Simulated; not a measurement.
# InSnTe2: equation of state with LDA

The system is InSnTe2.

```
Te Sn In
1.0
     2.23243    1.28889    7.22834
    -2.23243    1.28889    7.22834
     0.00000   -2.57779    7.22834
Te Sn In
2 1 1
Direct
  0.25088 0.25088 0.25088
  0.74912 0.74912 0.74912
  0.50000 0.50000 0.50000
  0.00000 0.00000 0.00000
```

The cell comes from a database or a generator and needn't be the stable form of this composition.

```json
{
 "Program": "unnamed code",
 "Task": "equation of state",
 "Functional": "LDA",
 "Potentials or basis": "all-electron LAPW, scalar-relativistic",
 "Basis error allowed": "0.002 eV/atom",
 "k mesh": "7 × 7 × 7",
 "Occupations": "fermi-dirac, width 0.05 eV",
 "Spin": "no spin polarisation"
}
```

```yaml
Equilibrium_volume: "29.30 Å³/atom (rough: see the caveat)"
Bulk_modulus_at_fixed_shape_and_positions: 51 GPa (rough)
```

Energy against volume, from the lowest point:
| volume (Å³/atom) | energy (meV/atom) |
| --- | --- |
| 29.326 | 0.00 |
| 29.950 | 2.19 |
| 30.574 | 8.13 |
| 31.198 | 17.39 |
| 31.822 | 29.56 |
| 32.446 | 44.29 |
| 33.070 | 61.33 |

All runs of the series together: 2.7 min on 2 threads of Arm Neoverse V1, with other jobs on the host.

Caveat: the minimum lies near or beyond the end of the volumes run; the cell was scaled at fixed shape and fractional positions, which overstates the stiffness of a crystal with free parameters, most of all of layers and chains. The run has no spin-orbit coupling, so splittings on Te are missing.
